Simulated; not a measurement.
# LaCu2: stress in a strained cell

Aim: deform LaCu2 (equal xx and yy strain of -2 %) and compute stress, forces and field gradients with LAPW, PAW and all-electron datasets made for the crystal.

Method: DFT LDA, scalar-relativistic.

### 1 The starting structure

It takes space group P6/mmm (No. 191, hexagonal). Conventional cell: a = 4.346 Å, b = 4.346 Å, c = 3.807 Å, α = 90.00°, β = 90.00°, γ = 120.00°. Around La (site symmetry 6/mmm) lie 12 Cu at 3.15 Å. Cu (site symmetry -6m2) has 3 Cu at 2.51 Å as nearest neighbours.

As a file:

```cif
data_structure
_symmetry_space_group_name_H-M 'P6/mmm'
_symmetry_Int_Tables_number 191
_cell_length_a 4.3460
_cell_length_b 4.3460
_cell_length_c 3.8070
_cell_angle_alpha 90.000
_cell_angle_beta 90.000
_cell_angle_gamma 120.000
_cell_volume 62.27
loop_
_atom_site_label
_atom_site_type_symbol
_atom_site_symmetry_multiplicity
_atom_site_Wyckoff_symbol
_atom_site_fract_x
_atom_site_fract_y
_atom_site_fract_z
_atom_site_occupancy
La1 La 1 a 0.00000 0.00000 0.00000 1
Cu1 Cu 2 d 0.33333 0.66667 0.50000 1
```

The file gives the conventional cell by its symmetry; the runs use the cell typed in the input.

Atoms are numbered in the order of the input: La1, Cu2, Cu3.

### 2 The deformed structure

Space group P6/mmm before, P6/mmm after.

### 3 LAPW, all electrons

Input file input.yaml:

```yaml
crystal:
  lattice:
    - [4.2590815256, 0.0, 0.0]
    - [-2.1295407628, 3.6884727979, 0.0]
    - [0.0, 0.0, 3.807]
  atoms:
    - { symbol: La, position: [0.0, 0.0, 0.0] }
    - { symbol: Cu, position: [0.3333333333, 0.6666666667, 0.5] }
    - { symbol: Cu, position: [0.6666666667, 0.3333333333, 0.5] }
kpoints:
  mp_grid: { grid: [11, 11, 11] }
  band_path:
    path:
      - [0.0, 0.0, 0.0]
      - [0.5, 0.0, 0.0]
      - [0.3333333333, 0.3333333333, 0.0]
      - [0.0, 0.0, 0.0]
      - [0.0, 0.0, 0.5]
      - [0.5, 0.0, 0.5]
      - [0.3333333333, 0.3333333333, 0.5]
      - [0.0, 0.0, 0.5]
      - [0.5, 0.0, 0.5]
    npoints: 5
scf:
  occupations: { method: fermi_dirac, width: 0.05 }
hamiltonian:
  xc: lda
  pseudopotentials: { kind: all_electron, lapw: { basis_error: 0.001 } }
output:
  forces: true
  stress: true
  eigenvalues: true
```

Run with:

```console
$ dft run input.yaml --threads 1 --pin off --max-ram 4096MiB --backend cpu --events-out ev --progress --plain --runs-dir out
```

Log:

```text
LAPW: plane waves up to 9.203 Å⁻¹, error target 1.0e-3 eV per atom; small_component_spin mean_spin; Cu in spheres of 1.229 Å, 19 of its electrons in bands, Dirac shells []; La in spheres of 1.229 Å, 29 of its electrons in bands, Dirac shells []
Engine: dft
Pseudopotentials: kind: all_electron
Pseudopotential: La, LAPW, valence charge 29, Koelling and Harmon's equation, gaussian nucleus
Pseudopotential: Cu, LAPW, valence charge 19, Koelling and Harmon's equation, gaussian nucleus
Functional definition: SPW92
  exchange = slater_x
  correlation = pw_c
Crystal: 3 atoms, lattice volume = 59.806 Å³
Basis set: ecut = 322.69941016363657 eV, 803 PW (Γ), exchange–correlation at level 2
Bands: 41, of which v1, the nominal top of the filled ones, is band 34 counted from 1 (33 counted from 0)
Symmetry: 24 space group operations
Space group: P6/mmm (ITA 191), of the structure as read, at distance tolerance 3.9e-5 Å
k-points: 96 of 1331
Non-local potential: La, projectors of the file, none
Non-local potential: Cu, projectors of the file, none
Initial density: superposition of atomic densities (chi_scale 0.1, normalization cell, long waves kept (reshape's long-wave potential 0.00 eV rms))
Initial wavefunctions: plane waves of lowest kinetic energy (no species holds an atomic orbital)
Functional: x = slater, c = lda
iter 1 solved again at ethr=1.42e-2 eV; its pass at ethr=1.00e-1 eV (dr2=9.55e0 eV) is discarded
SCF iter   1: F=—  HF=-320868.619297 eV  |F-HF|=—  |Δ(HF+E_count)|=         —  Δρ=9.04e-2  dr2=9.56e0  ethr=1.42e-2  ⟨swp⟩=2.0  Hψ=25667  notcnv=0
preconditioner: auto → Kerker (q_TF=auto, 2.780 Å⁻¹)  [metal: Δε(μ)=0.006 eV  Ē_g=5.856 eV  σ=0.050 eV  W_gap=0.03  n_scr=20 (ndim 8)  ℏωp=26.7 eV  f_vac=0.000  D(μ)=5.09/eV (n_scr^D=70)]
SCF iter   2: F=—  HF=-320888.590468 eV  |F-HF|=—  |Δ(HF+E_count)|=    2.00e1  Δρ=7.02e-2  dr2=6.17e0  ethr=1.42e-2  ⟨swp⟩=3.0  Hψ=13959  notcnv=0
SCF iter   3: F=—  HF=-320870.206778 eV  |F-HF|=—  |Δ(HF+E_count)|=    1.84e1  Δρ=4.48e-2  dr2=2.77e0  ethr=9.20e-3  ⟨swp⟩=2.2  Hψ=12051  notcnv=0
iter 4 solved again at ethr=2.53e-4 eV; its pass at ethr=4.13e-3 eV (dr2=1.70e-1 eV) is discarded
SCF iter   4: F=—  HF=-320864.804022 eV  |F-HF|=—  |Δ(HF+E_count)|=    5.40e0  Δρ=1.01e-2  dr2=1.69e-1  ethr=2.53e-4  ⟨swp⟩=2.0  Hψ=21036  notcnv=0
SCF iter   5: F=—  HF=-320864.823979 eV  |F-HF|=—  |Δ(HF+E_count)|=   2.00e-2  Δρ=8.91e-3  dr2=1.27e-1  ethr=2.53e-4  ⟨swp⟩=2.0  Hψ=12385  notcnv=0
SCF iter   6: F=—  HF=-320864.755324 eV  |F-HF|=—  |Δ(HF+E_count)|=   6.87e-2  Δρ=4.40e-3  dr2=3.43e-2  ethr=1.89e-4  ⟨swp⟩=2.0  Hψ=11821  notcnv=0
SCF iter   7: F=—  HF=-320864.743817 eV  |F-HF|=—  |Δ(HF+E_count)|=   1.15e-2  Δρ=7.68e-4  dr2=8.93e-4  ethr=5.11e-5  ⟨swp⟩=2.1  Hψ=12301  notcnv=0
SCF iter   8: F=—  HF=-320864.743621 eV  |F-HF|=—  |Δ(HF+E_count)|=   1.96e-4  Δρ=6.28e-4  dr2=4.93e-4  ethr=1.33e-6  ⟨swp⟩=2.0  Hψ=11705  notcnv=0
SCF iter   9: F=—  HF=-320864.743494 eV  |F-HF|=—  |Δ(HF+E_count)|=   1.27e-4  Δρ=3.82e-4  dr2=2.23e-4  ethr=7.35e-7  ⟨swp⟩=2.0  Hψ=11704  notcnv=0
SCF iter  10: F=—  HF=-320864.743400 eV  |F-HF|=—  |Δ(HF+E_count)|=   9.43e-5  Δρ=2.92e-5  dr2=8.63e-7  ethr=3.33e-7  ⟨swp⟩=2.0  Hψ=11704  notcnv=0
SCF iter  11: F=—  HF=-320864.743400 eV  |F-HF|=—  |Δ(HF+E_count)|=   6.93e-9  Δρ=1.94e-5  dr2=5.38e-7  ethr=1.29e-9  ⟨swp⟩=2.5  Hψ=11781  notcnv=0
SCF iter  12: F=-320864.743399 eV  HF=-320864.743399 eV  |F-HF|=2.15e-8  |Δ(HF+E_count)|=   1.80e-7  Δρ=3.95e-6  dr2=1.87e-8  ethr=8.03e-10  ⟨swp⟩=2.4  Hψ=11745  notcnv=0
SCF 1 converged in 12 iterations: F = -320864.743399 eV  dr2 = 1.87e-8
NSCF: frozen V_eff on 41 k-points
SCF converged after 12 iterations
Free energy (F): -320864.743399 eV
Harris-Foulkes:  -320864.743399 eV  (|F-HF|=2.15e-8)
Internal energy: -320864.730789 eV  (E = F + TS)
E sigma→0 (E₀):  -320864.737094 eV
Entropy (-TS):   -0.012610 eV (-4.203 meV/atom)
Fermi energy:    14.995672 eV
--- Per-component energies (eV) ---
  E_band       = -3158.180617
  E_kinetic    = 338015.857550
  E_xc         = -8913.548380
  E_electrostatic = -649967.039959  (all electrons and nuclei)
  E_smearing   = -0.012610  (= −TS)
  E_closure    = 0.000000  (closes the sum)
  E_atoms      = -320849.239324  (free atoms, spherical and without spin; not in F)
  Σ components = -320864.743399   (vs F -320864.743399, Δ=0.00e0)
  Basis errors (estimates in eV, not in F): energy 3.9e-4 per atom: plane waves 3.7e-4 (2.1e-4 summed), levels above the bands 7.2e-21, relativity 6.2e-9, radial functions 2.0e-5, core shells 1.7e-9; eigenvalues (radial functions only) 6.4e-7; not estimated: angular momenta, meshes, grids; target (lapw.basis_error) 1.0e-3; muffin-tin radii Cu 1.229 Å, La 1.229 Å
--- Forces (eV/Å), atoms counted from 1 ---
  atom   1  La    -0.00000000     0.00000000     0.00000000
  atom   2  Cu    -0.00000000    -0.00000000     0.00000000
  atom   3  Cu    -0.00000000     0.00000000     0.00000000
  max |Σ_I F_I| component: 4.63e-18 eV/Å
--- Stress (GPa, compression-positive) ---
       -3.375676       0.000000       0.000000
        0.000000      -3.375676       0.000000
        0.000000       0.000000      -2.826828
  P = ⅓ Tr σ = -3.1927 GPa (-31.927 kbar)
--- Band table (eV; the first three rows and the last of 96) ---
  k-point 0: bands = ["-243.4930", "-177.3609", "-177.3609", "-177.3555", "-97.0395", "-97.0269", "-81.7320", "-81.7269", "-81.7269", "-81.7169", "-81.7169", "-54.8738", "-54.8707", "-54.8707", "-54.8618", "-54.8099", "-54.8099", "-17.5645", "-1.1055", "-1.1055", "-0.9768", "8.4250", "10.9510", "11.5966", "11.5966", "11.6468", "11.6468", "11.8443", "11.8443", "12.0949", "12.2378", "12.2378", "15.2391", "15.2391", "15.5469", "16.6330", "16.7456", "17.0356", "17.0356", "17.2257", "17.2257"]
  k-point 1: bands = ["-243.4930", "-177.3609", "-177.3609", "-177.3555", "-97.0395", "-97.0269", "-81.7320", "-81.7269", "-81.7269", "-81.7169", "-81.7169", "-54.8738", "-54.8707", "-54.8707", "-54.8618", "-54.8099", "-54.8099", "-17.5596", "-1.0988", "-1.0988", "-1.0482", "8.5612", "10.9925", "11.5414", "11.5414", "11.6758", "11.6758", "11.7962", "11.7962", "12.1217", "12.2638", "12.2638", "15.3324", "15.3324", "15.5645", "16.6316", "16.6609", "17.0403", "17.0403", "17.2308", "17.2308"]
  k-point 2: bands = ["-243.4930", "-177.3609", "-177.3609", "-177.3555", "-97.0395", "-97.0269", "-81.7320", "-81.7269", "-81.7269", "-81.7169", "-81.7169", "-54.8738", "-54.8707", "-54.8707", "-54.8618", "-54.8099", "-54.8099", "-17.5466", "-1.2327", "-1.0806", "-1.0806", "8.9386", "11.1056", "11.4487", "11.4487", "11.6851", "11.6851", "11.7019", "11.7019", "12.1948", "12.3145", "12.3145", "15.3864", "15.5908", "15.5908", "16.5586", "16.6276", "17.0542", "17.0542", "17.2503", "17.2503"]
  k-point 95: bands = ["-243.4930", "-177.3609", "-177.3609", "-177.3555", "-97.0338", "-97.0325", "-81.7320", "-81.7269", "-81.7269", "-81.7169", "-81.7169", "-54.8767", "-54.8686", "-54.8673", "-54.8443", "-54.8365", "-54.8040", "-17.4725", "-1.6287", "-1.3321", "-1.2591", "10.6122", "10.9929", "11.1720", "11.2587", "11.8688", "11.9803", "12.2121", "12.2705", "12.3461", "12.3908", "12.4775", "12.9665", "15.0397", "15.4105", "16.3597", "16.9496", "17.0103", "17.1265", "17.1624", "17.2379"]
```

Run time: 57 s. Hardware: 1 thread of Intel Xeon Platinum 8488C (Sapphire Rapids), shared host; peak memory 0.73 GiB.

In short: pressure -3.19 GPa; no gap.

### 4 PAW on the default files

Input file input.yaml:

```yaml
crystal:
  lattice:
    - [4.2590815256, 0.0, 0.0]
    - [-2.1295407628, 3.6884727979, 0.0]
    - [0.0, 0.0, 3.807]
  atoms:
    - { symbol: La, position: [0.0, 0.0, 0.0] }
    - { symbol: Cu, position: [0.3333333333, 0.6666666667, 0.5] }
    - { symbol: Cu, position: [0.6666666667, 0.3333333333, 0.5] }
kpoints:
  mp_grid: { grid: [11, 11, 11] }
scf:
  occupations: { method: fermi_dirac, width: 0.05 }
hamiltonian:
  xc: lda
  pseudopotentials: { kind: paw }
output:
  forces: true
  stress: true
  eigenvalues: true
  efg: { contact_densities: true }
```

Run with:

```console
$ dft run input.yaml --threads 1 --pin off --max-ram 4096MiB --backend cpu --events-out ev --progress --plain --runs-dir out
```

Log:

```text
La: output.efg is read without spin–orbit coupling, which moves field gradients at and beside such atoms by some per cent and up to a factor of two; PAW files take it under magnetization.noncollinear and magnetization.spin_orbit
[... 1 set-up line as earlier in the session ...]
Pseudopotentials: kind: paw
Pseudopotential: La, paw, valence charge 11, recommended cutoff 420 eV (normal)
Pseudopotential: Cu, paw, valence charge 19, recommended cutoff 420 eV (normal)
[... 3 set-up lines as earlier in the session ...]
Crystal: 3 atoms, lattice volume = 59.806 Å³
Basis set: ecut = 420 eV, 1195 PW (Γ)
Bands: 30, of which v1, the nominal top of the filled ones, is band 25 counted from 1 (24 counted from 0)
[... 2 set-up lines as earlier in the session ...]
k-points: 96 of 1331
Non-local potential: La, projectors of the file, l = 0: 3, l = 1: 2, l = 2: 2, l = 3: 3
Non-local potential: Cu, projectors of the file, l = 0: 3, l = 1: 2, l = 2: 3, l = 3: 1
PAW form: soft (Blöchl's): semilocal exchange-correlation on the pseudo side does not see the compensation charge
PAW frozen core: La, regenerated for the run's functional, and the local potential with it (the file was generated under x = pbe(κ = 0.804, μ = 0.2195149727645171), c = pbe(β = 0.06672455060314922))
PAW frozen core: Cu, regenerated for the run's functional, and the local potential with it (the file was generated under x = pbe(κ = 0.804, μ = 0.2195149727645171), c = pbe(β = 0.06672455060314922))
PAW one-centre angular grid: La, 590 points (default); XC on 64 Gauss nodes
PAW one-centre angular grid: Cu, 590 points (default); XC on 64 Gauss nodes
Initial density: superposition of atomic densities (neutral atoms: chi_scale 0, normalization atom), corrected by the library's trained network
Initial wavefunctions: pseudopotential atomic-orbital guess
[... 1 set-up line as earlier in the session ...]
SCF iter   1: F=—  HF=-19188.048720 eV  |F-HF|=—  |Δ(HF+E_count)|=         —  Δρ=1.54e-2  dr2=6.70e-2  ethr=1.77e-3  ⟨swp⟩=5.0  Hψ=9803  notcnv=0
preconditioner: auto → Kerker (q_TF=auto, 2.639 Å⁻¹)  [metal: Δε(μ)=0.063 eV  Ē_g=6.996 eV  σ=0.050 eV  W_gap=0.31  n_scr=20 (ndim 8)  ℏωp=26.7 eV  f_vac=0.000  D(μ)=1.51/eV (n_scr^D=8)]
SCF iter   2: F=—  HF=-19188.052356 eV  |F-HF|=—  |Δ(HF+E_count)|=   3.64e-3  Δρ=1.37e-2  dr2=8.35e-2  ethr=1.37e-4  ⟨swp⟩=2.2  Hψ=6548  notcnv=0  defer=5
SCF iter   3: F=—  HF=-19188.034276 eV  |F-HF|=—  |Δ(HF+E_count)|=   1.81e-2  Δρ=2.39e-3  dr2=1.93e-3  ethr=1.37e-4  ⟨swp⟩=2.1  Hψ=4551  notcnv=0  defer=5
SCF iter   4: F=—  HF=-19188.033546 eV  |F-HF|=—  |Δ(HF+E_count)|=   7.30e-4  Δρ=3.20e-4  dr2=1.03e-4  ethr=3.94e-6  ⟨swp⟩=2.0  Hψ=5531  notcnv=0  defer=5
SCF iter   5: F=—  HF=-19188.033520 eV  |F-HF|=—  |Δ(HF+E_count)|=   2.59e-5  Δρ=5.48e-5  dr2=2.60e-6  ethr=2.11e-7  ⟨swp⟩=2.0  Hψ=4606  notcnv=0  defer=5
SCF iter   6: F=—  HF=-19188.033523 eV  |F-HF|=—  |Δ(HF+E_count)|=   3.19e-6  Δρ=1.04e-4  dr2=5.09e-6  ethr=5.31e-9  ⟨swp⟩=2.0  Hψ=4735  notcnv=0  defer=5
SCF iter   7: F=—  HF=-19188.033523 eV  |F-HF|=—  |Δ(HF+E_count)|=   7.88e-7  Δρ=1.70e-5  dr2=1.03e-7  ethr=5.31e-9  ⟨swp⟩=2.0  Hψ=4037  notcnv=0  defer=5
SCF iter   8: F=-19188.033523 eV  HF=-19188.033523 eV  |F-HF|=1.47e-9  |Δ(HF+E_count)|=   1.59e-8  Δρ=2.80e-6  dr2=3.97e-9  ethr=2.04e-10  ⟨swp⟩=5.3  Hψ=10952  notcnv=0
SCF 1 converged in 8 iterations: F = -19188.033523 eV  dr2 = 3.97e-9
SCF converged after 8 iterations
Free energy (F): -19188.033523 eV
Harris-Foulkes:  -19188.033523 eV  (|F-HF|=1.47e-9)
Internal energy: -19188.020911 eV  (E = F + TS)
E sigma→0 (E₀):  -19188.027217 eV
Entropy (-TS):   -0.012611 eV (-4.204 meV/atom)
Fermi energy:    13.185710 eV
--- Per-component energies (eV) ---
  E_band       = -878.518412
  E_kinetic    = 794.792019
  E_local      = -10875.124700  (includes V_loc(G=0)·N_el)
  E_nonlocal   = 882.436861
  E_hartree    = 4831.344793
  E_xc         = -316.628532
  E_vxc        = -378.606744  (∫ρ·V_xc dr)
  E_paw        = -8426.858683  (= ΣΔE_a)
  E_vpaw       = -964.704381  (= ΣTr[D̂ρ^β])
  E_aug_tail   = 0.000436  (compensation charges beyond the density's cutoff)
  E_ewald      = -6079.205141
  E_core_change = 1.222036  (= ΣΔE_core)
  E_smearing   = -0.012611  (= −TS)
  E_closure    = 0.000000  (closes the sum)
  Σ components = -19188.033523   (vs F -19188.033523, Δ=0.00e0)
--- Forces (eV/Å), atoms counted from 1 ---
  atom   1  La     0.00000000     0.00000000     0.00000000
  atom   2  Cu     0.00000000     0.00000000     0.00000000
  atom   3  Cu     0.00000000    -0.00000000     0.00000000
  max |Σ_I F_I| component: 4.63e-18 eV/Å
--- Stress (GPa, compression-positive) ---
       -3.387294      -0.000000       0.000000
        0.000000      -3.387294       0.000000
        0.000000       0.000000      -2.845522
  P = ⅓ Tr σ = -3.2067 GPa (-32.067 kbar)
--- PAW observables at the nuclei: V_zz in 10²¹ V/m², potentials from the cell's mean, atoms counted from 1 ---
  atom   1  La V_zz =    +1.056765   η = 0.0000   by run symmetry: allowed
            electrostatic potential = -9877.947089 V   contact ρ = 2238469.725995 e/Å³
  atom   2  Cu V_zz =    +5.624588   η = 0.0000   by run symmetry: allowed
            electrostatic potential = -3759.799174 V   contact ρ = 146797.944700 e/Å³
  atom   3  Cu V_zz =    +5.624588   η = 0.0000   by run symmetry: allowed
            electrostatic potential = -3759.799174 V   contact ρ = 146797.944700 e/Å³
--- Band table (eV; the first three rows and the last of 96) ---
  k-point 0: bands = ["-98.8560", "-98.8438", "-56.6852", "-56.6811", "-56.6811", "-56.6732", "-56.6204", "-56.6204", "-19.3789", "-2.9164", "-2.9164", "-2.7879", "6.6138", "9.1418", "9.7876", "9.7876", "9.8381", "9.8381", "10.0354", "10.0354", "10.2854", "10.4288", "10.4288", "13.4306", "13.4306", "13.7390", "14.8075", "14.9195", "15.2060", "15.2060"]
  k-point 1: bands = ["-98.8560", "-98.8438", "-56.6852", "-56.6811", "-56.6811", "-56.6732", "-56.6204", "-56.6204", "-19.3741", "-2.9097", "-2.9097", "-2.8593", "6.7501", "9.1832", "9.7324", "9.7324", "9.8671", "9.8671", "9.9873", "9.9873", "10.3122", "10.4548", "10.4548", "13.5236", "13.5236", "13.7564", "14.8060", "14.8358", "15.2108", "15.2108"]
  k-point 2: bands = ["-98.8560", "-98.8438", "-56.6852", "-56.6811", "-56.6811", "-56.6732", "-56.6204", "-56.6204", "-19.3611", "-3.0438", "-2.8915", "-2.8915", "7.1277", "9.2963", "9.6398", "9.6398", "9.8762", "9.8762", "9.8932", "9.8932", "10.3853", "10.5055", "10.5055", "13.5773", "13.7810", "13.7810", "14.7355", "14.8017", "15.2256", "15.2256"]
  k-point 95: bands = ["-98.8505", "-98.8493", "-56.6870", "-56.6800", "-56.6788", "-56.6547", "-56.6469", "-56.6145", "-19.2868", "-3.4394", "-3.1430", "-3.0699", "8.8023", "9.1838", "9.3635", "9.4498", "10.0597", "10.1711", "10.4026", "10.4614", "10.5368", "10.5822", "10.6685", "11.1582", "13.2303", "13.6005", "14.5485", "15.1197", "15.1805", "15.2964"]
```

It took 8 s on 1 thread of Intel Xeon Platinum 8488C (Sapphire Rapids), shared host; peak memory 0.55 GiB.

Read from it: pressure -3.21 GPa; no gap; Vzz La1 1.06 (η = 0.00), Cu2 5.62 (η = 0.00) (10²¹ V/m²).

(Part 1 of 2 ends here.)
